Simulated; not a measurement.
# MoRu5: a closer look at a trial structure

This session takes a relaxed cell of MoRu5 and sets out to see whether it has a gap, which orbitals make up the states near it and how charge is shared, tighten the relaxation and compute its phonons.

Computed with an electronic-structure code (DFT PBE, scalar-relativistic, plane waves, PAW, unless a step's input says otherwise).

2 further runs of the same task are left out: 1 that didn't finish, 1 set aside as unsound or not needed.

## Step 1: The starting structure

The structure is hexagonal, space group P-62m (No. 189). Conventional cell: a = 4.754 Å, b = 4.754 Å, c = 4.316 Å, α = 90.00°, β = 90.00°, γ = 120.00°. Mo (site symmetry -62m) has 12 Ru at 2.69 to 2.74 Å as nearest neighbours. Ru (site symmetry -6) has 9 Ru at 2.67 to 2.74 Å and 3 Mo at 2.74 Å as nearest neighbours. Ru (site symmetry m2m) is surrounded by 10 Ru at 2.67 to 2.79 Å and 2 Mo at 2.69 Å.

Structure file:

```cif
data_structure
_symmetry_space_group_name_H-M 'P-62m'
_symmetry_Int_Tables_number 189
_cell_length_a 4.7544
_cell_length_b 4.7544
_cell_length_c 4.3163
_cell_angle_alpha 90.000
_cell_angle_beta 90.000
_cell_angle_gamma 120.000
_cell_volume 84.50
loop_
_atom_site_label
_atom_site_type_symbol
_atom_site_symmetry_multiplicity
_atom_site_Wyckoff_symbol
_atom_site_fract_x
_atom_site_fract_y
_atom_site_fract_z
_atom_site_occupancy
Mo1 Mo 1 a 0.00000 0.00000 0.00000 1
Ru1 Ru 2 c 0.33333 0.66667 0.00000 1
Ru2 Ru 3 g 0.66152 0.66152 0.50000 1
```

The cell was relaxed beforehand at this level, from a generated guess; it is a trial structure. At a tolerance of 0.05 Å it has space group P-62m (No. 189); it has 14.08 Å³/atom, an uncorrected energy of -0.03 eV/atom over the elements.

## Step 2: Bands, states and charges

The input, input.yaml:

```yaml
crystal:
  lattice:
    - [4.7544261155, 0.0, 0.0]
    - [-2.3772130577, 4.1174537964, 0.0]
    - [0.0, 0.0, 4.3163339777]
  atoms:
    - { symbol: Mo, position: [0.0, 0.0, 0.0] }
    - { symbol: Ru, position: [0.3333333333, 0.6666666667, 0.0] }
    - { symbol: Ru, position: [0.6666666667, 0.3333333333, 0.0] }
    - { symbol: Ru, position: [0.661520858, 0.661520858, 0.5] }
    - { symbol: Ru, position: [0.338479142, 0.0, 0.5] }
    - { symbol: Ru, position: [0.0, 0.338479142, 0.5] }
basis:
  ecutwfc: 420
kpoints:
  mp_grid: { grid: [12, 12, 10] }
  band_path:
    path:
      - [[0.0, 0.0, 0.0], [0.5, 0.0, 0.0], [0.33333333, 0.33333333, 0.0], [0.0, 0.0, 0.0], [0.0, 0.0, 0.5], [0.5, 0.0, 0.5], [0.33333333, 0.33333333, 0.5], [0.0, 0.0, 0.5]]
      - [[0.5, 0.0, 0.5], [0.5, 0.0, 0.0]]
      - [[0.33333333, 0.33333333, 0.5], [0.33333333, 0.33333333, 0.0]]
    npoints: 14
hamiltonian:
  xc: pbe
scf:
  occupations: { method: gaussian, width: 0.1 }
  n_extra_bands: 15
output:
  forces: true
  stress: true
  eigenvalues: true
  populations: true
  dos: { projected: true, de: 0.02, nscf_kmesh: { grid: [15, 15, 12] } }
  bader: true
  write_density: true
  write_potential: true
  elf: true
  volumetric_format: npy
```

Launch:

```
$ dft run input.yaml --threads 1 --pin off --max-ram 2560MiB --backend cpu --events-out ev --progress --plain --runs-dir out
```

The log of the run:

```text
Warning: RAYON_NUM_THREADS=1 ignored (pool sized by the plan → 1); use --threads N
scf.n_extra_bands = 15 over 47 filled bands (N_el = 94.0): the run solves 62 bands
Engine: dft, x86_64-unknown-linux-gnu
Pseudopotentials: kind: paw
Pseudopotential: Mo, paw, valence charge 14, recommended cutoff 420 eV (normal), Mo.paw
Pseudopotential: Ru, paw, valence charge 16, recommended cutoff 420 eV (normal), Ru.paw
Functional definition: PBE
  parameter kappa = 0.804
  parameter beta = 0.06672455060314922
  exchange = pbe_x(kappa = kappa, mu = beta*pi^2/3)
  correlation = pbe_c(beta = beta)
Crystal: 6 atoms, lattice volume = 84.497 Å³
Basis set: ecut = 420 eV, 1653 PW (Γ), exchange–correlation on 64×64×60 points (8 copies of the dense FFT grid, shifted against one another)
Bands: 62, of which v1, the nominal top of the filled ones, is band 47 counted from 1 (46 counted from 0)
Symmetry: 12 space group operations
Space group: P-62m (ITA 189), of the structure as read, at distance tolerance 4.4e-5 Å
k-points: 114 of 1440 (time reversal used)
Non-local potential: Mo, projectors of the file, l = 0: 3, l = 1: 2, l = 2: 2, l = 3: 1
Non-local potential: Ru, projectors of the file, l = 0: 3, l = 1: 2, l = 2: 2, l = 3: 1
PAW form: soft (Blöchl's): semilocal exchange-correlation on the pseudo side does not see the compensation charge
PAW one-centre angular grid: Mo, 590 points (default); XC on 64 Gauss nodes
PAW one-centre angular grid: Ru, 590 points (default); XC on 64 Gauss nodes
Initial density: superposition of atomic densities (neutral atoms: chi_scale 0, normalization atom), corrected by the library's trained network
Initial wavefunctions: pseudopotential atomic-orbital guess
Functional: x = pbe(κ = 0.804, μ = 0.2195149727645171), c = pbe(β = 0.06672455060314922)
SCF iter   1: F=—  HF=-34349.666263 eV  |F-HF|=—  |Δ(HF+E_count)|=         —  Δρ=1.09e-2  dr2=1.00e-1  ethr=1.77e-3  ⟨swp⟩=5.3  Hψ=24030  notcnv=0  defer=113
preconditioner: auto → Kerker (q_TF=auto, 2.777 Å⁻¹)  [metal: Δε(μ)=0.007 eV  Ē_g=6.867 eV  σ=0.100 eV  W_gap=0.04  n_scr=26 (ndim 8)  ℏωp=27.4 eV  f_vac=0.000  D(μ)=5.37/eV (n_scr^D=70)]
SCF iter   2: F=—  HF=-34349.667822 eV  |F-HF|=—  |Δ(HF+E_count)|=   1.56e-3  Δρ=6.04e-3  dr2=3.21e-2  ethr=1.07e-4  ⟨swp⟩=1.2  Hψ=8226  notcnv=0  defer=135
SCF iter   3: F=—  HF=-34349.667560 eV  |F-HF|=—  |Δ(HF+E_count)|=   2.63e-4  Δρ=6.23e-4  dr2=2.94e-4  ethr=3.41e-5  ⟨swp⟩=1.6  Hψ=6824  notcnv=0  defer=135
SCF iter   4: F=—  HF=-34349.667530 eV  |F-HF|=—  |Δ(HF+E_count)|=   2.96e-5  Δρ=1.21e-4  dr2=9.82e-6  ethr=3.13e-7  ⟨swp⟩=2.1  Hψ=11346  notcnv=0  defer=135
SCF iter   5: F=—  HF=-34349.667634 eV  |F-HF|=—  |Δ(HF+E_count)|=   1.04e-4  Δρ=3.92e-5  dr2=1.60e-6  ethr=1.05e-8  ⟨swp⟩=2.0  Hψ=9260  notcnv=0  defer=135
SCF iter   6: F=-34349.667634 eV  HF=-34349.667634 eV  |F-HF|=9.46e-9  |Δ(HF+E_count)|=   6.23e-8  Δρ=8.63e-6  dr2=4.34e-8  ethr=1.06e-10  ⟨swp⟩=11.1  Hψ=50409  notcnv=0
SCF 1 converged in 6 iterations: F = -34349.667634 eV  dr2 = 4.34e-8
NSCF: frozen V_eff on 129 k-points
NSCF: frozen V_eff on 189 k-points
SCF converged after 6 iterations
Free energy (F): -34349.667634 eV
Harris-Foulkes:  -34349.667634 eV  (|F-HF|=9.46e-9)
Internal energy: -34349.640946 eV  (E = F + TS)
E sigma→0 (E₀):  -34349.654290 eV
Entropy (-TS):   -0.026688 eV (-4.448 meV/atom)
Fermi energy:    22.543029 eV
--- Per-component energies (eV) ---
  E_band       = -355.320956
  E_kinetic    = 3011.549760
  E_local      = -7232.348368  (includes V_loc(G=0)·N_el)
  E_nonlocal   = 1857.386804
  E_hartree    = 2342.762054
  E_xc         = -1136.365020
  E_vxc        = -1425.321484  (∫ρ·V_xc dr)
  E_paw        = -20504.728767  (= ΣΔE_a)
  E_vpaw       = -1252.101408  (= ΣTr[D̂ρ^β])
  E_aug_tail   = -0.000881  (compensation charges beyond the density's cutoff)
  E_ewald      = -12687.896528
  E_smearing   = -0.026688  (= −TS)
  E_closure    = 0.000000  (closes the sum)
  Σ components = -34349.667634   (vs F -34349.667634, Δ=0.00e0)
--- Forces (eV/Å), atoms counted from 1 ---
  atom   1  Mo     0.00000000     0.00000000     0.00000000
  atom   2  Ru     0.00000000    -0.00000000     0.00000000
  atom   3  Ru    -0.00000000     0.00000000     0.00000000
  atom   4  Ru     0.00027182     0.00047080     0.00000000
  atom   5  Ru    -0.00054364     0.00000000     0.00000000
  atom   6  Ru     0.00027182    -0.00047080     0.00000000
  max |Σ_I F_I| component: 3.82e-17 eV/Å
--- Stress (GPa, compression-positive) ---
        0.005721      -0.000000       0.000000
       -0.000000       0.005721       0.000000
        0.000000       0.000000       0.019939
  P = ⅓ Tr σ = 0.0105 GPa (0.105 kbar)
--- Band table (eV; the first three rows and the last of 114) ---
  k-point 0: bands = ["-50.2922", "-50.1344", "-50.1300", "-50.1300", "-50.1289", "-38.3112", "-20.6791", "-20.4340", "-20.4340", "-20.3736", "-20.2591", "-20.2071", "-20.2071", "-20.1666", "-20.1402", "-20.1402", "-20.0141", "-20.0141", "-19.8380", "-19.8380", "-19.8003", "-12.4127", "-12.3921", "-12.3921", "14.9604", "16.7850", "17.3993", "17.3993", "18.5193", "18.6637", "18.6637", "18.6932", "19.1592", "19.1592", "19.8579", "20.2184", "20.2184", "20.2211", "20.3374", "20.3374", "20.6293", "21.0693", "21.0693", "21.5693", "21.5693", "22.0094", "22.0094", "23.6294", "23.9904", "23.9904", "24.0873", "24.0873", "24.1500", "24.7355", "24.9472", "24.9472", "29.3302", "29.5470", "29.5470", "30.1366", "30.1366", "30.5224"]
  k-point 1: bands = ["-50.2885", "-50.1381", "-50.1300", "-50.1300", "-50.1289", "-38.3113", "-20.6607", "-20.4338", "-20.4338", "-20.4130", "-20.2611", "-20.2466", "-20.2466", "-20.1263", "-20.1070", "-20.1070", "-20.0066", "-20.0066", "-19.8394", "-19.8394", "-19.8176", "-12.4136", "-12.3915", "-12.3915", "15.0720", "16.8221", "17.4772", "17.4772", "18.4709", "18.6273", "18.6273", "18.6797", "19.1676", "19.1676", "19.8807", "20.1372", "20.1372", "20.2046", "20.3723", "20.3723", "20.5728", "20.9998", "20.9998", "21.7092", "21.7092", "21.9895", "21.9895", "23.6569", "23.7744", "23.8699", "23.8699", "24.1041", "24.1041", "24.7870", "24.7921", "24.7921", "29.4081", "29.7708", "29.7708", "30.3090", "30.3090", "30.5616"]
  k-point 2: bands = ["-50.2781", "-50.1488", "-50.1300", "-50.1300", "-50.1289", "-38.3115", "-20.6087", "-20.4836", "-20.4375", "-20.4375", "-20.2932", "-20.2932", "-20.2656", "-20.0839", "-20.0839", "-20.0532", "-19.9756", "-19.9756", "-19.8673", "-19.8431", "-19.8431", "-12.4157", "-12.3899", "-12.3899", "15.3942", "16.9211", "17.7014", "17.7014", "18.3510", "18.5332", "18.5332", "18.6409", "19.1849", "19.1849", "19.9380", "20.0279", "20.0279", "20.1688", "20.3915", "20.3915", "20.4210", "20.8394", "20.8394", "21.8894", "21.8894", "22.0871", "22.0871", "22.8796", "23.4574", "23.4574", "23.7200", "24.0986", "24.0986", "24.5806", "24.5806", "24.8914", "29.6411", "30.2120", "30.2120", "30.6787", "30.8795", "30.8795"]
  k-point 113: bands = ["-50.1668", "-50.1668", "-50.1625", "-50.1625", "-50.1577", "-38.3135", "-20.5613", "-20.5613", "-20.5277", "-20.3664", "-20.3664", "-20.3135", "-20.0080", "-20.0080", "-20.0015", "-19.9766", "-19.9766", "-19.9733", "-19.9701", "-19.9624", "-19.9624", "-12.4212", "-12.3881", "-12.3881", "17.3175", "17.3175", "17.3189", "17.3189", "17.3471", "17.4607", "18.7633", "18.7633", "18.7835", "18.8126", "18.8126", "19.0685", "21.4703", "21.4703", "21.4713", "21.4830", "21.6427", "21.6427", "21.6815", "21.7657", "21.7657", "22.0702", "22.0702", "22.1916", "23.4136", "23.4930", "23.8121", "23.8121", "24.4802", "24.4802", "25.0689", "25.1871", "25.1871", "25.5927", "25.5927", "25.7879", "35.9453", "35.9453"]
--- Löwdin populations: 6 sites ---
  site symbol       q [e]
     0     Mo     13.8898
     1     Ru     15.9223
     2     Ru     15.9223
     3     Ru     15.9212
     4     Ru     15.9212
     5     Ru     15.9212
  spilling = 0.005341 (of n_electrons = 94.000000)
--- Bader charges: 6 sites ---
  site symbol  charge [e]  shift [e]
     0     Mo      0.7510     0.0004
     1     Ru     -0.1699     0.0001
     2     Ru     -0.1699     0.0001
     3     Ru     -0.1371     0.0001
     4     Ru     -0.1371     0.0001
     5     Ru     -0.1371     0.0001
  estimated error of the sums over rays = 4.7e-4 e
```

It took 3.3 min on 1 thread of Intel Xeon Platinum 8259CL at 2.50GHz (Skylake/Cascade Lake), shared host; peak memory 0.92 GiB.

By site:

```csv
atom,Löwdin electrons,Bader charge (e),Bader volume (Å³)
Mo1,13.89,+0.75,13.0
Ru2,15.92,-0.17,14.3
Ru3,15.92,-0.17,14.3
Ru4,15.92,-0.14,14.3
Ru5,15.92,-0.14,14.3
Ru6,15.92,-0.14,14.3
```

The Löwdin counts miss 0.50 of the 94 electrons, which the atomic orbitals do not span, so they are no charges.

bands.tsv at the labelled points (eV, zero at the Fermi level; the bands nearest the Fermi level):

| point | band 44 | band 45 | band 46 | band 47 | band 48 | band 49 | band 50 | band 51 |
| --- | --- | --- | --- | --- | --- | --- | --- | --- |
| Γ | -0.97 | -0.97 | -0.53 | -0.53 | 1.09 | 1.45 | 1.45 | 1.54 |
| M | -1.14 | -0.85 | -0.69 | -0.02 | 0.01 | 0.39 | 0.82 | 1.62 |
| K | -1.27 | -1.27 | 0.17 | 0.51 | 0.51 | 0.64 | 0.79 | 0.79 |
| Γ | -0.97 | -0.97 | -0.53 | -0.53 | 1.09 | 1.45 | 1.45 | 1.54 |
| A | -1.97 | -0.80 | -0.80 | -0.59 | -0.59 | 0.88 | 0.88 | 1.12 |
| L | -0.85 | -0.64 | -0.42 | 0.62 | 1.00 | 1.12 | 1.15 | 1.71 |
| H | -0.78 | -0.78 | -0.47 | -0.47 | -0.35 | 0.87 | 0.95 | 1.27 |
| A | -1.97 | -0.80 | -0.80 | -0.59 | -0.59 | 0.88 | 0.88 | 1.12 |
| L | -0.85 | -0.64 | -0.42 | 0.62 | 1.00 | 1.12 | 1.15 | 1.71 |
| M | -1.14 | -0.85 | -0.69 | -0.02 | 0.01 | 0.39 | 0.82 | 1.62 |
| H | -0.78 | -0.78 | -0.47 | -0.47 | -0.35 | 0.87 | 0.95 | 1.27 |
| K | -1.27 | -1.27 | 0.17 | 0.51 | 0.51 | 0.64 | 0.79 | 0.79 |

States per cell in windows of 1 eV, from dos.tsv and pdos.tsv (zero at the Fermi level):

| from | to | total | Mo 4d | Ru 5s | Ru 4d |
| --- | --- | --- | --- | --- | --- |
| -7 | -6 | 0.50 | 0.00 | 0.36 | 0.02 |
| -6 | -5 | 5.76 | 0.59 | 1.04 | 3.85 |
| -5 | -4 | 7.76 | 0.79 | 0.68 | 6.03 |
| -4 | -3 | 7.98 | 0.80 | 0.38 | 6.56 |
| -3 | -2 | 7.91 | 0.79 | 0.29 | 6.64 |
| -2 | -1 | 9.34 | 1.15 | 0.38 | 7.54 |
| -1 | 0 | 6.68 | 0.98 | 0.31 | 5.12 |
| 0 | 1 | 5.01 | 0.61 | 0.17 | 4.03 |
| 1 | 2 | 6.93 | 1.26 | 0.24 | 5.27 |
| 2 | 3 | 5.73 | 2.13 | 0.32 | 3.10 |
| 3 | 4 | 1.74 | 0.36 | 0.49 | 0.53 |
| 4 | 5 | 1.57 | 0.17 | 0.53 | 0.33 |
| 5 | 6 | 1.40 | 0.09 | 0.47 | 0.19 |

A further 48 or so states lie below the table's range.

Density in a lattice plane of the grid's cell (edges 4.75 and 4.75 Å, at 0.000 of the third edge), which holds Mo and Ru.

Values in e/Å³, 12 rows by 12 columns:
```
 6.05  2.79  0.54  0.33  0.40  0.58  0.58  0.40  0.32  0.54  2.79  6.01
 1.74  0.54  0.36  0.60  1.93  3.31  1.96  0.60  0.36  0.54  1.71  2.79
 0.37  0.32  0.60  3.29  8.08  8.10  3.29  0.60  0.33  0.37  0.54  0.54
 0.29  0.41  1.96  8.10 10.10  8.08  1.93  0.40  0.29  0.33  0.36  0.32
 0.33  0.58  3.31  8.08  8.10  3.31  0.58  0.32  0.40  0.60  0.60  0.40
 0.36  0.58  1.93  3.29  1.96  0.58  0.36  0.58  1.93  3.29  1.96  0.58
 0.33  0.40  0.60  0.60  0.41  0.32  0.58  3.31  8.08  8.10  3.31  0.58
 0.29  0.33  0.36  0.32  0.29  0.41  1.96  8.10 10.10  8.08  1.93  0.40
 0.37  0.54  0.54  0.37  0.32  0.60  3.29  8.08  8.10  3.29  0.60  0.33
 1.71  2.79  1.74  0.54  0.36  0.60  1.93  3.31  1.96  0.60  0.36  0.54
 6.01  6.05  2.79  0.54  0.33  0.40  0.58  0.58  0.41  0.32  0.54  2.79
 6.32  6.01  1.71  0.37  0.29  0.33  0.36  0.33  0.29  0.37  1.74  6.05
```
Columns run along the first of these edges and rows up along the second, over one cell in 12 and 12 even steps from the bottom left corner. Atoms in the plane (fractional): Mo at (0.00, 0.00), Ru at (0.33, 0.67), Ru at (0.67, 0.33).

ELF in the same plane.

Ten even steps from '0' (0.19) to '9' (0.75):
```
589720111101112221038985
997201110112111220048998
752011113555421220036899
200221357888631110013554
012214787678731110000000
222137852268620111101111
321268720487400111112222
211378755884101111111112
211378888741011012332111
100256775311110256775311
100123321112114788887310
110111112221158855787301
211112223211478402785101
110011123212686225873011
000000012213787678731110
235541012113688876311100
789973002112456542121024
989984001100122112210379
558983001110011122102798
048960012111122332016994
```
Columns run along the first of these edges and rows up along the second, over one cell in 24 and 20 even steps from the bottom left corner. Atoms in the plane (fractional): Mo at (0.00, 0.00), Ru at (0.33, 0.67), Ru at (0.67, 0.33).

Both are smooth fields of the valence electrons: close to the nuclei they are not physical.

## Step 3: Variant: mp_grid.grid [10, 10, 8], occupations.method cold, occupations.width 0.025

The input, input.yaml:

```yaml
crystal:
  lattice:
    - [4.7544261155, 0.0, 0.0]
    - [-2.3772130577, 4.1174537964, 0.0]
    - [0.0, 0.0, 4.3163339777]
  atoms:
    - { symbol: Mo, position: [0.0, 0.0, 0.0] }
    - { symbol: Ru, position: [0.3333333333, 0.6666666667, 0.0] }
    - { symbol: Ru, position: [0.6666666667, 0.3333333333, 0.0] }
    - { symbol: Ru, position: [0.661520858, 0.661520858, 0.5] }
    - { symbol: Ru, position: [0.338479142, 0.0, 0.5] }
    - { symbol: Ru, position: [0.0, 0.338479142, 0.5] }
basis:
  ecutwfc: 420
kpoints:
  mp_grid: { grid: [10, 10, 8] }
hamiltonian:
  xc: pbe
scf:
  occupations: { method: cold, width: 0.025 }
output:
  forces: true
  eigenvalues: true
  stress: true
```

Launch:

```
$ dft run input.yaml --threads 1 --pin off --max-ram 2560MiB --backend cpu --events-out ev --progress --plain --runs-dir out
```

The log of the run (excerpt; [...] marks lines left out):

```text
Warning: RAYON_NUM_THREADS=1 ignored (pool sized by the plan → 1); use --threads N
[...]
[... 4 set-up lines as earlier in the session ...]
[...]
Crystal: 6 atoms, lattice volume = 84.497 Å³
[...]
  atom   3  Ru     0.00000000     0.00000000     0.00000000
  atom   4  Ru    -0.01452540    -0.02515873     0.00000000
  atom   5  Ru     0.02905080    -0.00000000     0.00000000
  atom   6  Ru    -0.01452540     0.02515873     0.00000000
[...]
--- Stress (GPa, compression-positive) ---
       -0.223970      -0.000000       0.000000
        0.000000      -0.223970       0.000000
        0.000000       0.000000       0.449390
  P = ⅓ Tr σ = 0.0005 GPa (0.005 kbar)
--- Band table (eV; the first three rows and the last of 70) ---
[...]
```

Wall time 20 s (1 thread of Intel Xeon Platinum 8259CL at 2.50GHz (Skylake/Cascade Lake), shared host); peak memory 0.55 GiB.

```csv
run,ending,energy change,pressure (GPa),gap (eV),force (eV/Å),cycles,time
step 2,converged,0,0.0,0.00,0.00,6,3.3 min
variant,converged,-0.3 meV/atom (σ→0),0.0,0.00,0.03,6,20 s
```

Changing the k-point mesh and smearing moves the energy by -0.3 meV/atom (σ→0 values), and the largest force goes from 0.00 to 0.03 eV/Å. More than one kind of setting changed, and this run alone doesn't tell their shares apart.

[end of part 1 of 3]
